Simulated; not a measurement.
**GeP (quartet): wB97M-V, B2PLYP over vertical spin and charge gaps, def2-QZVPP**

Aim: run GeP (quartet) with these functionals over vertical spin and charge gaps, and hold them against the top wave-function level at the same points.

Method: def2-QZVPP, all electrons in the functionals, frozen cores in the correlation of double hybrids and RPA; program: unnamed code, Gaussian basis.

To be run: wB97M-V, B2PLYP, at charge 0, quartet; charge 0, doublet; charge 0, sextet; charge 1, triplet; charge 1, quintet.

10 further runs of the same task are left out: 10 set aside as unsound or not needed.

### Step 1. The geometry

The geometry is a PBE0/def2-TZVP stationary point (not a proven minimum). No spin-orbit coupling is included. The filled d shell of Ge may be among the frozen orbitals whatever the setting's name suggests; the logs give the count.

2 atoms, charge 0, spin multiplicity 4.

Atoms are counted from 1 here; the program's logs count them from 0.

Bond lengths: Ge1–P2 2.428 Å.

No dispersion term is added; wB97M-V holds VV10 nonlocal correlation.

The geometry shown and the zero of energy belong to the point charge 0, quartet. The yardstick, RCCSD(T), and other wave-function levels (R restricted, U unrestricted, valence and pair active spaces) come from earlier runs.

### Step 2. wB97M-V, charge 0, quartet

in.yaml

```yaml
crystal:
  periodic: [false, false, false]
  atoms:
    - {symbol: Ge, position_ang: [0.000000, 0.000000, 0.000000]}
    - {symbol: P, position_ang: [0.000000, 0.000000, 2.427700]}
basis:
  gaussian: {orbitals: "def2-QZVPP.json"}
magnetization: {spin_polarized: true, initial_magnetization: 3}
hamiltonian: {xc: {name: wB97M-V}}
output: {orbitals: {seedname: orbitals}}
```

The run is started by

```sh
dft run in.yaml --threads 1 --pin off --events-out ev --progress --plain --max-ram 2393MiB
```

The program printed:

```text
Functional definition: wB97M-V
  name "wB97M-V"
  cite "Mardirossian & Head-Gordon, J. Chem. Phys. 144, 214110 (2016) doi:10.1063/1.4952647"
  cite "Becke, J. Chem. Phys. 107, 8554 (1997) doi:10.1063/1.475007"
  cite "Vydrov & Van Voorhis, J. Chem. Phys. 133, 244103 (2010) doi:10.1063/1.3521275"
  # Of w^i u^j: cxij and so on, Table III.
  parameter omega = 0.3/bohr
  parameter cx = 0.15
  parameter cx01 = 1.007
  parameter cx10 = 0.259
  parameter css00 = 0.443
  parameter css04 = -1.437
  parameter css10 = -4.535
  parameter css20 = -3.390
  parameter css43 = 4.278
  parameter cos00 = 1.000
  parameter cos10 = 1.358
  parameter cos20 = 2.924
  parameter cos21 = -8.812
  parameter cos60 = -1.390
  parameter cos61 = 9.142
  parameter b = 6.0
  parameter c = 0.01
  gx(w, u) = 1 - cx + cx01*u + cx10*w
  gss(w, u) = css00 + css04*u^4 + css10*w + css20*w^2 + css43*w^4*u^3
  gos(w, u) = cos00 + cos10*w + (cos20 + cos21*u)*w^2 + (cos60 + cos61*u)*w^6
  exchange = spin_sum(e_x_unif_sr(omega)*gx(b97_w, b97_u_x)) + cx*exact_x_sr(omega) + exact_x_lr(omega)
  correlation = spin_sum(e_c_pw_mod_same_spin*gss(b97_w, b97_u_same))
      + integral(e_c_pw_mod_opposite_spin*gos(b97_w_opposite, b97_u_opposite)) + vv10(b, c)
878 factors; their error is unknown
145 factors; integrals over basis functions are off by at most 5.8e-5 eV
mean field evaluation 1: about -65801.2663 eV, gradient 8.0e0 eV
mean field evaluation 2: about -65801.4330 eV, gradient 6.8e0 eV
mean field evaluation 4: about -65801.5121 eV, gradient 4.5e-1 eV
mean field evaluation 8: about -65801.6054 eV, gradient 2.1e-1 eV
mean field evaluation 16: about -65801.6057 eV, gradient 1.4e-4 eV
mean field -65801.60565867 eV, -2418.1644060260 hartree, gradient 3.0e-5 eV, S^2 3.757146; 2 other end points of the search recorded, 0 dependent functions left out
reference -65801.60569080 eV, -2418.1644072065 hartree; 25, 22 occupied and 134, 137 virtual orbitals, 878 factors
Total energy: -65801.60569080 eV, -2418.1644072065 hartree
```

Run time: 59 s. Hardware: 1 thread of Arm Neoverse V1, shared host; peak memory 0.64 GiB.

From the report: ⟨S²⟩ of the determinant 3.757 (pure quartet: 3.75).

### Step 3. wB97M-V, charge 0, doublet

in.yaml: that of step 2 with these lines changed.

```diff
@@ -7,3 +7,3 @@
   gaussian: {orbitals: "def2-QZVPP.json"}
-magnetization: {spin_polarized: true, initial_magnetization: 3}
+magnetization: {spin_polarized: true, initial_magnetization: 1}
 hamiltonian: {xc: {name: wB97M-V}}
```

Same command.

The program printed:

```text
Functional definition: wB97M-V
  name "wB97M-V"
  cite "Mardirossian & Head-Gordon, J. Chem. Phys. 144, 214110 (2016) doi:10.1063/1.4952647"
  cite "Becke, J. Chem. Phys. 107, 8554 (1997) doi:10.1063/1.475007"
  cite "Vydrov & Van Voorhis, J. Chem. Phys. 133, 244103 (2010) doi:10.1063/1.3521275"
  # Of w^i u^j: cxij and so on, Table III.
  parameter omega = 0.3/bohr
  parameter cx = 0.15
  parameter cx01 = 1.007
  parameter cx10 = 0.259
  parameter css00 = 0.443
  parameter css04 = -1.437
  parameter css10 = -4.535
  parameter css20 = -3.390
  parameter css43 = 4.278
  parameter cos00 = 1.000
  parameter cos10 = 1.358
  parameter cos20 = 2.924
  parameter cos21 = -8.812
  parameter cos60 = -1.390
  parameter cos61 = 9.142
  parameter b = 6.0
  parameter c = 0.01
  gx(w, u) = 1 - cx + cx01*u + cx10*w
  gss(w, u) = css00 + css04*u^4 + css10*w + css20*w^2 + css43*w^4*u^3
  gos(w, u) = cos00 + cos10*w + (cos20 + cos21*u)*w^2 + (cos60 + cos61*u)*w^6
  exchange = spin_sum(e_x_unif_sr(omega)*gx(b97_w, b97_u_x)) + cx*exact_x_sr(omega) + exact_x_lr(omega)
  correlation = spin_sum(e_c_pw_mod_same_spin*gss(b97_w, b97_u_same))
      + integral(e_c_pw_mod_opposite_spin*gos(b97_w_opposite, b97_u_opposite)) + vv10(b, c)
878 factors; their error is unknown
145 factors; integrals over basis functions are off by at most 5.8e-5 eV
mean field evaluation 1: about -65800.9533 eV, gradient 1.5e1 eV
mean field evaluation 2: about -65799.1250 eV, gradient 2.4e1 eV
mean field evaluation 4: about -65802.5097 eV, gradient 8.6e-1 eV
mean field evaluation 8: about -65802.5187 eV, gradient 1.6e-1 eV
mean field evaluation 16: about -65802.6322 eV, gradient 2.2e-1 eV
mean field evaluation 32: about -65802.5649 eV, gradient 1.2e0 eV
mean field -65802.63372762 eV, -2418.2021868629 hartree, gradient 1.8e-5 eV, S^2 0.933556; 3 other end points of the search recorded, 0 dependent functions left out
reference -65802.63376026 eV, -2418.2021880624 hartree; 24, 23 occupied and 135, 136 virtual orbitals, 878 factors
Total energy: -65802.63376026 eV, -2418.2021880624 hartree
```

Wall time 76 s (1 thread of Arm Neoverse V1, shared host); peak memory 0.66 GiB.

From the report: ⟨S²⟩ of the determinant 0.934 (pure doublet: 0.75).

From charge 0, quartet: -23.7 kcal/mol.

### Step 4. wB97M-V, charge 0, sextet

in.yaml: that of step 3 with these lines changed.

```diff
@@ -7,3 +7,3 @@
   gaussian: {orbitals: "def2-QZVPP.json"}
-magnetization: {spin_polarized: true, initial_magnetization: 1}
+magnetization: {spin_polarized: true, initial_magnetization: 5}
 hamiltonian: {xc: {name: wB97M-V}}
```

Launched as before.

The program printed:

```text
Functional definition: wB97M-V
  name "wB97M-V"
  cite "Mardirossian & Head-Gordon, J. Chem. Phys. 144, 214110 (2016) doi:10.1063/1.4952647"
  cite "Becke, J. Chem. Phys. 107, 8554 (1997) doi:10.1063/1.475007"
  cite "Vydrov & Van Voorhis, J. Chem. Phys. 133, 244103 (2010) doi:10.1063/1.3521275"
  # Of w^i u^j: cxij and so on, Table III.
  parameter omega = 0.3/bohr
  parameter cx = 0.15
  parameter cx01 = 1.007
  parameter cx10 = 0.259
  parameter css00 = 0.443
  parameter css04 = -1.437
  parameter css10 = -4.535
  parameter css20 = -3.390
  parameter css43 = 4.278
  parameter cos00 = 1.000
  parameter cos10 = 1.358
  parameter cos20 = 2.924
  parameter cos21 = -8.812
  parameter cos60 = -1.390
  parameter cos61 = 9.142
  parameter b = 6.0
  parameter c = 0.01
  gx(w, u) = 1 - cx + cx01*u + cx10*w
  gss(w, u) = css00 + css04*u^4 + css10*w + css20*w^2 + css43*w^4*u^3
  gos(w, u) = cos00 + cos10*w + (cos20 + cos21*u)*w^2 + (cos60 + cos61*u)*w^6
  exchange = spin_sum(e_x_unif_sr(omega)*gx(b97_w, b97_u_x)) + cx*exact_x_sr(omega) + exact_x_lr(omega)
  correlation = spin_sum(e_c_pw_mod_same_spin*gss(b97_w, b97_u_same))
      + integral(e_c_pw_mod_opposite_spin*gos(b97_w_opposite, b97_u_opposite)) + vv10(b, c)
878 factors; their error is unknown
145 factors; integrals over basis functions are off by at most 5.8e-5 eV
mean field evaluation 1: about -65799.5978 eV, gradient 7.0e0 eV
mean field evaluation 2: about -65799.7923 eV, gradient 4.8e0 eV
mean field evaluation 4: about -65799.8381 eV, gradient 4.9e-1 eV
mean field evaluation 8: about -65799.9310 eV, gradient 4.7e-2 eV
mean field evaluation 16: about -65799.9311 eV, gradient 1.1e-4 eV
mean field -65799.93111443 eV, -2418.1028676600 hartree, gradient 4.1e-5 eV, S^2 8.755233; 0 other end points of the search recorded, 0 dependent functions left out
reference -65799.93114598 eV, -2418.1028688196 hartree; 26, 21 occupied and 133, 138 virtual orbitals, 878 factors
Total energy: -65799.93114598 eV, -2418.1028688196 hartree
```

Run time: 22 s. Hardware: 1 thread of Arm Neoverse V1, shared host; peak memory 0.46 GiB.

From the report: ⟨S²⟩ of the determinant 8.755 (pure sextet: 8.75).

From charge 0, quartet: +38.6 kcal/mol.

### Step 5. wB97M-V, charge 1, triplet

in.yaml: that of step 4 with these lines changed.

```diff
@@ -7,3 +7,4 @@
   gaussian: {orbitals: "def2-QZVPP.json"}
-magnetization: {spin_polarized: true, initial_magnetization: 5}
+total_charge: 1
+magnetization: {spin_polarized: true, initial_magnetization: 2}
 hamiltonian: {xc: {name: wB97M-V}}
```

The command is unchanged.

The program printed:

```text
Functional definition: wB97M-V
  name "wB97M-V"
  cite "Mardirossian & Head-Gordon, J. Chem. Phys. 144, 214110 (2016) doi:10.1063/1.4952647"
  cite "Becke, J. Chem. Phys. 107, 8554 (1997) doi:10.1063/1.475007"
  cite "Vydrov & Van Voorhis, J. Chem. Phys. 133, 244103 (2010) doi:10.1063/1.3521275"
  # Of w^i u^j: cxij and so on, Table III.
  parameter omega = 0.3/bohr
  parameter cx = 0.15
  parameter cx01 = 1.007
  parameter cx10 = 0.259
  parameter css00 = 0.443
  parameter css04 = -1.437
  parameter css10 = -4.535
  parameter css20 = -3.390
  parameter css43 = 4.278
  parameter cos00 = 1.000
  parameter cos10 = 1.358
  parameter cos20 = 2.924
  parameter cos21 = -8.812
  parameter cos60 = -1.390
  parameter cos61 = 9.142
  parameter b = 6.0
  parameter c = 0.01
  gx(w, u) = 1 - cx + cx01*u + cx10*w
  gss(w, u) = css00 + css04*u^4 + css10*w + css20*w^2 + css43*w^4*u^3
  gos(w, u) = cos00 + cos10*w + (cos20 + cos21*u)*w^2 + (cos60 + cos61*u)*w^6
  exchange = spin_sum(e_x_unif_sr(omega)*gx(b97_w, b97_u_x)) + cx*exact_x_sr(omega) + exact_x_lr(omega)
  correlation = spin_sum(e_c_pw_mod_same_spin*gss(b97_w, b97_u_same))
      + integral(e_c_pw_mod_opposite_spin*gos(b97_w_opposite, b97_u_opposite)) + vv10(b, c)
878 factors; their error is unknown
145 factors; integrals over basis functions are off by at most 5.8e-5 eV
mean field evaluation 1: about -65790.2908 eV, gradient 2.1e1 eV
mean field evaluation 2: about -65785.8214 eV, gradient 3.5e1 eV
mean field evaluation 4: about -65793.6948 eV, gradient 1.8e0 eV
mean field evaluation 8: about -65793.7260 eV, gradient 2.6e-1 eV
mean field evaluation 16: about -65793.8585 eV, gradient 2.2e-2 eV
mean field evaluation 32: about -65794.7037 eV, gradient 2.6e-1 eV
mean field -65794.70690691 eV, -2417.9108815749 hartree, gradient 1.1e-5 eV, S^2 2.004808; 3 other end points of the search recorded, 0 dependent functions left out
reference -65794.70694484 eV, -2417.9108829687 hartree; 24, 22 occupied and 135, 137 virtual orbitals, 878 factors
Total energy: -65794.70694484 eV, -2417.9108829687 hartree
```

It took 80 s on 1 thread of Arm Neoverse V1, shared host; peak memory 0.49 GiB.

From the report: ⟨S²⟩ of the determinant 2.005 (pure triplet: 2.00).

From charge 0, quartet: +159.1 kcal/mol.

### Step 6. wB97M-V, charge 1, quintet

in.yaml: that of step 5 with these lines changed.

```diff
@@ -8,3 +8,3 @@
 total_charge: 1
-magnetization: {spin_polarized: true, initial_magnetization: 2}
+magnetization: {spin_polarized: true, initial_magnetization: 4}
 hamiltonian: {xc: {name: wB97M-V}}
```

Launched as before.

The program printed:

```text
Functional definition: wB97M-V
  name "wB97M-V"
  cite "Mardirossian & Head-Gordon, J. Chem. Phys. 144, 214110 (2016) doi:10.1063/1.4952647"
  cite "Becke, J. Chem. Phys. 107, 8554 (1997) doi:10.1063/1.475007"
  cite "Vydrov & Van Voorhis, J. Chem. Phys. 133, 244103 (2010) doi:10.1063/1.3521275"
  # Of w^i u^j: cxij and so on, Table III.
  parameter omega = 0.3/bohr
  parameter cx = 0.15
  parameter cx01 = 1.007
  parameter cx10 = 0.259
  parameter css00 = 0.443
  parameter css04 = -1.437
  parameter css10 = -4.535
  parameter css20 = -3.390
  parameter css43 = 4.278
  parameter cos00 = 1.000
  parameter cos10 = 1.358
  parameter cos20 = 2.924
  parameter cos21 = -8.812
  parameter cos60 = -1.390
  parameter cos61 = 9.142
  parameter b = 6.0
  parameter c = 0.01
  gx(w, u) = 1 - cx + cx01*u + cx10*w
  gss(w, u) = css00 + css04*u^4 + css10*w + css20*w^2 + css43*w^4*u^3
  gos(w, u) = cos00 + cos10*w + (cos20 + cos21*u)*w^2 + (cos60 + cos61*u)*w^6
  exchange = spin_sum(e_x_unif_sr(omega)*gx(b97_w, b97_u_x)) + cx*exact_x_sr(omega) + exact_x_lr(omega)
  correlation = spin_sum(e_c_pw_mod_same_spin*gss(b97_w, b97_u_same))
      + integral(e_c_pw_mod_opposite_spin*gos(b97_w_opposite, b97_u_opposite)) + vv10(b, c)
878 factors; their error is unknown
145 factors; integrals over basis functions are off by at most 5.8e-5 eV
mean field evaluation 1: about -65792.2999 eV, gradient 1.1e1 eV
mean field evaluation 2: about -65792.7265 eV, gradient 7.9e0 eV
mean field evaluation 4: about -65792.8984 eV, gradient 7.8e-1 eV
mean field evaluation 8: about -65792.9932 eV, gradient 3.3e-2 eV
mean field evaluation 16: about -65792.9933 eV, gradient 3.1e-4 eV
mean field -65792.99326920 eV, -2417.8479065505 hartree, gradient 3.3e-5 eV, S^2 6.005851; 0 other end points of the search recorded, 0 dependent functions left out
reference -65792.99330619 eV, -2417.8479079099 hartree; 25, 21 occupied and 134, 138 virtual orbitals, 878 factors
Total energy: -65792.99330619 eV, -2417.8479079099 hartree
```

Run time: 22 s. Hardware: 1 thread of Arm Neoverse V1, shared host; peak memory 0.46 GiB.

From the report: ⟨S²⟩ of the determinant 6.006 (pure quintet: 6.00).

From charge 0, quartet: +198.6 kcal/mol.

(Part 1 of 2 ends here.)
